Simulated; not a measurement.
# C4H10O3: single points with varied inputs, part 2 of 2

Gaussian basis; the settings change from run to run. Earlier steps stand in the parts before.

## (7) CCSD(T)/pcseg-2

Set apart from the defaults: unrestricted orbitals, a point charge of 2.00 e beside it, correlated electrons set to all.

File in.yaml:

```yaml
crystal:
  periodic: [false, false, false]
  atoms:
    - {symbol: C, position_ang: [1.250334, 0.997821, 1.767044]}
    - {symbol: O, position_ang: [1.316087, 0.359832, 0.512711]}
    - {symbol: C, position_ang: [0.219973, -0.422903, 0.225480]}
    - {symbol: O, position_ang: [0.452853, -1.141276, -0.923030]}
    - {symbol: C, position_ang: [0.764249, -0.360611, -2.064969]}
    - {symbol: O, position_ang: [-0.891552, 0.417422, 0.128244]}
    - {symbol: C, position_ang: [-2.111146, -0.281443, 0.051000]}
    - {symbol: H, position_ang: [1.075980, 0.269086, 2.569650]}
    - {symbol: H, position_ang: [2.215896, 1.475545, 1.928258]}
    - {symbol: H, position_ang: [0.459387, 1.751415, 1.793555]}
    - {symbol: H, position_ang: [0.044640, -1.174818, 1.014908]}
    - {symbol: H, position_ang: [0.012083, 0.414627, -2.233157]}
    - {symbol: H, position_ang: [1.745742, 0.107692, -1.965523]}
    - {symbol: H, position_ang: [0.772145, -1.048858, -2.908997]}
    - {symbol: H, position_ang: [-2.906586, 0.462910, 0.056561]}
    - {symbol: H, position_ang: [-2.178286, -0.877539, -0.864529]}
    - {symbol: H, position_ang: [-2.241820, -0.948903, 0.912804]}
basis:
  gaussian: {orbitals: pcseg-2, point_charges: [{charge: 2.00, position_ang: [6.315, -0.970, -0.556]}]}
magnetization: {spin_polarized: true, initial_magnetization: 0}
hamiltonian: {xc: {name: HF}}
correlation: {method: ccsd_t, electrons: all}
```

The run is started by

```
$ dft run in.yaml --threads 2 --pin off --events-out ev --progress --plain --max-ram 32768MiB --backend cuda --devices 0, --max-vram 18GiB
```

Standard output:

```text
Functional definition: HF
  name "HF"
  cite "Fock, Z. Phys. 61, 126 (1930) doi:10.1007/BF01340294"
  parent pbe
  exchange = exact_x
  correlation = 0
2066 factors; integrals over basis functions are off by at most 1.1e-3 eV
mean field evaluation 1: about -10390.2155 eV, gradient 3.2e1 eV
mean field evaluation 2: about -10390.2320 eV, gradient 3.2e1 eV
mean field evaluation 4: about -10394.8610 eV, gradient 3.8e0 eV
mean field evaluation 8: about -10394.9366 eV, gradient 2.8e-4 eV
mean field evaluation 16: about -10394.9208 eV, gradient 2.0e-1 eV
mean field -10394.93658757 eV, -382.0068736522 hartree, gradient 1.4e-6 eV, S^2 0.000000; 0 other end points of the search recorded, 0 dependent functions left out
reference -10394.93658757 eV, -382.0068736522 hartree; 29, 29 occupied and 321, 321 virtual orbitals, 2066 factors
second order -38.84295032 eV of doubles, -0.00000000 eV of singles
cycle   1  -39.06581261 eV  change   -2.2e-1 eV  update   1.3e-1
cycle   2  -39.94432596 eV  change   -8.8e-1 eV  update   3.5e-2
cycle   3  -40.14158986 eV  change   -2.0e-1 eV  update   1.7e-2
cycle   4  -40.13371999 eV  change    7.9e-3 eV  update   3.6e-3
cycle   5  -40.13159335 eV  change    2.1e-3 eV  update   1.7e-3
cycle   6  -40.13224889 eV  change   -6.6e-4 eV  update   5.3e-4
cycle   7  -40.13210658 eV  change    1.4e-4 eV  update   2.1e-4
cycle   8  -40.13204137 eV  change    6.5e-5 eV  update   6.0e-5
perturbative correction -1.47592636 eV, -0.0542392933 hartree
Total energy: -10436.54455530 eV, -383.5359382633 hartree
```

It took 6.4 min on 1 × H100 (card shared with other runs) with 2 threads of AMD EPYC 7R13, shared host; peak host memory 1.6 GiB.

⟨S²⟩ 0.000, T1 0.010.

## (8) BLYP/def2-mTZVP

This run has D4 dispersion.

Edit in.yaml of step 7 so:

```diff
@@ -21,5 +21,3 @@
 basis:
-  gaussian: {orbitals: pcseg-2, point_charges: [{charge: 2.00, position_ang: [6.315, -0.970, -0.556]}]}
-magnetization: {spin_polarized: true, initial_magnetization: 0}
-hamiltonian: {xc: {name: HF}}
-correlation: {method: ccsd_t, electrons: all}
+  gaussian: {orbitals: def2-mTZVP}
+hamiltonian: {xc: {name: BLYP}, dispersion: d4}
```

The run is started by

```
$ dft run in.yaml --threads 2 --pin off --events-out ev --progress --plain --max-ram 32768MiB --backend cpu
```

Standard output:

```text
Functional definition: BLYP
  name "BLYP"
  cite "Becke, Phys. Rev. A 38, 3098 (1988) doi:10.1103/PhysRevA.38.3098"
  cite "Lee, Yang & Parr, Phys. Rev. B 37, 785 (1988) doi:10.1103/PhysRevB.37.785"
  parameter beta = 0.0042
  parameter a = 0.04918
  parameter b = 0.132
  parameter c = 0.2533
  parameter d = 0.349
  exchange = b88_x(beta = beta)
  correlation = lyp_c(a = a, b = b, c = c, d = d)
1632 factors; their error is unknown
mean field evaluation 1: about -10434.4277 eV, gradient 9.2e1 eV
mean field evaluation 2: about -10404.7874 eV, gradient 1.5e2 eV
mean field evaluation 4: about -10451.3299 eV, gradient 1.1e1 eV
mean field evaluation 8: about -10451.5524 eV, gradient 2.2e-1 eV
mean field evaluation 16: about -10451.4459 eV, gradient 5.6e-4 eV
mean field -10451.44592934 eV, -384.0835536587 hartree, gradient 2.3e-5 eV, S^2 0.000000; 0 other end points of the search recorded, 0 dependent functions left out
reference -10451.44638579 eV, -384.0835704330 hartree; 29, 29 occupied and 149, 149 virtual orbitals, 1632 factors
Total energy: -10452.16890983 eV, -384.1101227017 hartree
```

Run time: 2.6 s. Hardware: 2 threads of AMD EPYC 7R13, shared host.

## (9) wPBEh/def2-TZVPP

Edit in.yaml of step 8 so:

```diff
@@ -21,3 +21,3 @@
 basis:
-  gaussian: {orbitals: def2-mTZVP}
-hamiltonian: {xc: {name: BLYP}, dispersion: d4}
+  gaussian: {orbitals: def2-TZVPP}
+hamiltonian: {xc: {name: wPBEh}}
```

The run is started by

```
$ dft run in.yaml --threads 2 --pin off --events-out ev --progress --plain --max-ram 32768MiB --backend cuda --devices 0, --max-vram 18GiB
```

Standard output:

```text
Functional definition: wPBEh
  name "wPBEh"
  cite "Heyd, Scuseria & Ernzerhof, J. Chem. Phys. 118, 8207 (2003) doi:10.1063/1.1564060"
  cite "Krukau, Vydrov, Izmaylov & Scuseria, J. Chem. Phys. 125, 224106 (2006) doi:10.1063/1.2404663"
  cite "Heyd & Scuseria, J. Chem. Phys. 120, 7274 (2004) doi:10.1063/1.1668634"
  cite "Ernzerhof & Perdew, J. Chem. Phys. 109, 3313 (1998) doi:10.1063/1.476928"
  cite "Perdew, Burke & Ernzerhof, Phys. Rev. Lett. 77, 3865 (1996) doi:10.1103/PhysRevLett.77.3865"
  parent pbe
  parameter a = 0.25
  parameter omega = 0.11/bohr
  exchange = wpbe_x - a*pbe_x_sr(omega) + a*exact_x_sr(omega)
  correlation = pbe_c
1763 factors; their error is unknown
135 factors; integrals over basis functions are off by at most 2.8e-7 eV
mean field evaluation 1: about -10434.9472 eV, gradient 7.0e1 eV
mean field evaluation 2: about -10430.3565 eV, gradient 8.5e1 eV
mean field evaluation 4: about -10444.8691 eV, gradient 4.1e0 eV
mean field evaluation 8: about -10444.8976 eV, gradient 6.9e-1 eV
mean field evaluation 16: about -10444.8981 eV, gradient 5.0e-5 eV
mean field -10444.89810035 eV, -383.8429253818 hartree, gradient 5.0e-5 eV, S^2 0.000000; 0 other end points of the search recorded, 0 dependent functions left out
reference -10444.89815095 eV, -383.8429272413 hartree; 29, 29 occupied and 328, 328 virtual orbitals, 1763 factors
Total energy: -10444.89815095 eV, -383.8429272413 hartree
```

It took 4.2 s on 1 × H100 (card shared with other runs) with 2 threads of AMD EPYC 7R13, shared host; peak host memory 0.99 GiB.

## (10) wB97X-V/aug-cc-pVTZ

Edit in.yaml of step 9 so:

```diff
@@ -21,3 +21,4 @@
 basis:
-  gaussian: {orbitals: def2-TZVPP}
-hamiltonian: {xc: {name: wPBEh}}
+  gaussian: {orbitals: aug-cc-pVTZ}
+hamiltonian: {xc: {name: wB97X-V}}
+output: {forces: true}
```

Same command.

Standard output:

```text
Functional definition: wB97X-V
  name "wB97X-V"
  cite "Mardirossian & Head-Gordon, Phys. Chem. Chem. Phys. 16, 9904 (2014) doi:10.1039/C3CP54374A"
  cite "Becke, J. Chem. Phys. 107, 8554 (1997) doi:10.1063/1.475007"
  cite "Vydrov & Van Voorhis, J. Chem. Phys. 133, 244103 (2010) doi:10.1063/1.3521275"
  parameter omega = 0.3/bohr
  parameter cx = 0.167
  parameter cx1 = 0.603
  parameter cx2 = 1.194
  parameter css0 = 0.556
  parameter css1 = -0.257
  parameter cos0 = 1.219
  parameter cos1 = -1.850
  parameter b = 6.0
  parameter c = 0.01
  exchange = spin_sum(e_x_unif_sr(omega)*poly(b97_u_x, 1 - cx, cx1, cx2)) + cx*exact_x_sr(omega) + exact_x_lr(omega)
  correlation = spin_sum(e_c_pw_same_spin*poly(b97_u_same, css0, css1))
      + integral(e_c_pw_opposite_spin*poly(b97_u_opposite, cos0, cos1)) + vv10(b, c)
2085 factors; their error is unknown
782 factors; integrals over basis functions are off by at most 1.7e-5 eV
mean field evaluation 1: about -10446.2035 eV, gradient 5.8e1 eV
mean field evaluation 2: about -10448.3715 eV, gradient 5.1e1 eV
mean field evaluation 4: about -10452.3359 eV, gradient 2.1e0 eV
mean field evaluation 8: about -10452.3557 eV, gradient 1.9e-1 eV
mean field evaluation 16: about -10452.3073 eV, gradient 7.3e-4 eV
mean field -10452.30728380 eV, -384.1152078512 hartree, gradient 5.7e-5 eV, S^2 0.000000; 0 other end points of the search recorded, 0 dependent functions left out
the calculation of the forces begins
reference -10452.30728043 eV, -384.1152077274 hartree; 29, 29 occupied and 523, 523 virtual orbitals, 2085 factors
Total energy: -10452.30728043 eV, -384.1152077274 hartree
Atom 0 at     1.250334     0.997821     1.767044 Å, force     0.007751     0.150327     0.283393 eV/Å
Atom 1 at     1.316087     0.359832     0.512711 Å, force     0.250477     0.039561    -0.195852 eV/Å
Atom 2 at     0.219973    -0.422903     0.225480 Å, force    -0.068875    -0.197072     0.240480 eV/Å
Atom 3 at     0.452853    -1.141276    -0.923030 Å, force    -0.028863    -0.283056    -0.046195 eV/Å
Atom 4 at     0.764249    -0.360611    -2.064969 Å, force     0.068303     0.134602    -0.244490 eV/Å
Atom 5 at    -0.891552     0.417422     0.128244 Å, force     0.052127     0.276494    -0.010854 eV/Å
Atom 6 at    -2.111146    -0.281443     0.051000 Å, force    -0.286215    -0.141246    -0.020937 eV/Å
Atom 7 at     1.075980     0.269086     2.569650 Å, force    -0.003521    -0.022551     0.001228 eV/Å
Atom 8 at     2.215896     1.475545     1.928258 Å, force     0.014424     0.008508     0.002635 eV/Å
Atom 9 at     0.459387     1.751415     1.793555 Å, force    -0.010794     0.010873    -0.012584 eV/Å
Atom 10 at     0.044640    -1.174818     1.014908 Å, force     0.002821     0.015141     0.013313 eV/Å
Atom 11 at     0.012083     0.414627    -2.233157 Å, force    -0.023835     0.012795     0.003224 eV/Å
Atom 12 at     1.745742     0.107692    -1.965523 Å, force     0.017748     0.002994     0.012478 eV/Å
Atom 13 at     0.772145    -1.048858    -2.908997 Å, force     0.001153    -0.011777    -0.018085 eV/Å
Atom 14 at    -2.906586     0.462910     0.056561 Å, force    -0.013470     0.012296    -0.000720 eV/Å
Atom 15 at    -2.178286    -0.877539    -0.864529 Å, force     0.010066    -0.003422    -0.022730 eV/Å
Atom 16 at    -2.241820    -0.948903     0.912804 Å, force     0.010703    -0.004468     0.015695 eV/Å
Dipole moment:    -0.219867     0.053746     0.147792 e Å
```

Wall time 11 s (1 × H100 (card shared with other runs) with 2 threads of AMD EPYC 7R13, shared host); peak host memory 1.3 GiB.

Largest force 0.321 eV/Å, dipole 1.30 D.

## (11) All runs side by side

```csv
level,charge,multiplicity,geometry,functions,energy (eV),time
B97M-V/x2c-TZVPPall,0,1,shaken,357,-10459.362,9 s
wB97X-V/6-31++G**,0,1,relaxed,193,-10448.914,16 s
r2SCANh/cc-pVDZ,0,1,shaken,148,-10437.993,11 s
PBEsol/def2-mTZVP,1,2,relaxed,178,-10394.522,17 s
revPBE0/x2c-TZVPPall,0,1,relaxed,357,-10457.354,5.5 s
CCSD(T)/pcseg-2,0,1,"relaxed, point charge",350,-10436.545,6.4 min
BLYP/def2-mTZVP,0,1,relaxed,178,-10452.169,2.6 s
wPBEh/def2-TZVPP,0,1,relaxed,357,-10444.898,4.2 s
wB97X-V/aug-cc-pVTZ,0,1,relaxed,552,-10452.307,11 s
```

## (12) What came out

The summary covers parts 1 to 2.

| quantity | value |
| --- | --- |
| runs | 9 |
| quickest | BLYP/def2-mTZVP, 2.6 s |
| slowest | CCSD(T)/pcseg-2, 6.4 min |
| spread of total energies, same state and geometry | 12.5 eV |
| dipole, same state and geometry | 1.30 to 1.41 D |

In words: CCSD(T)/pcseg-2 took 147 times as long as BLYP/def2-mTZVP. The jobs differ in tasks and options as well as level. The totals spread over 12 eV; they can't be compared across methods or bases. At the PBE0-D4/def2-TZVP geometry and in the same state, runs without warnings or point charges leave forces up to 0.44 eV/Å (wB97X-V/6-31++G**), against 20.9 eV/Å where the atoms were moved.
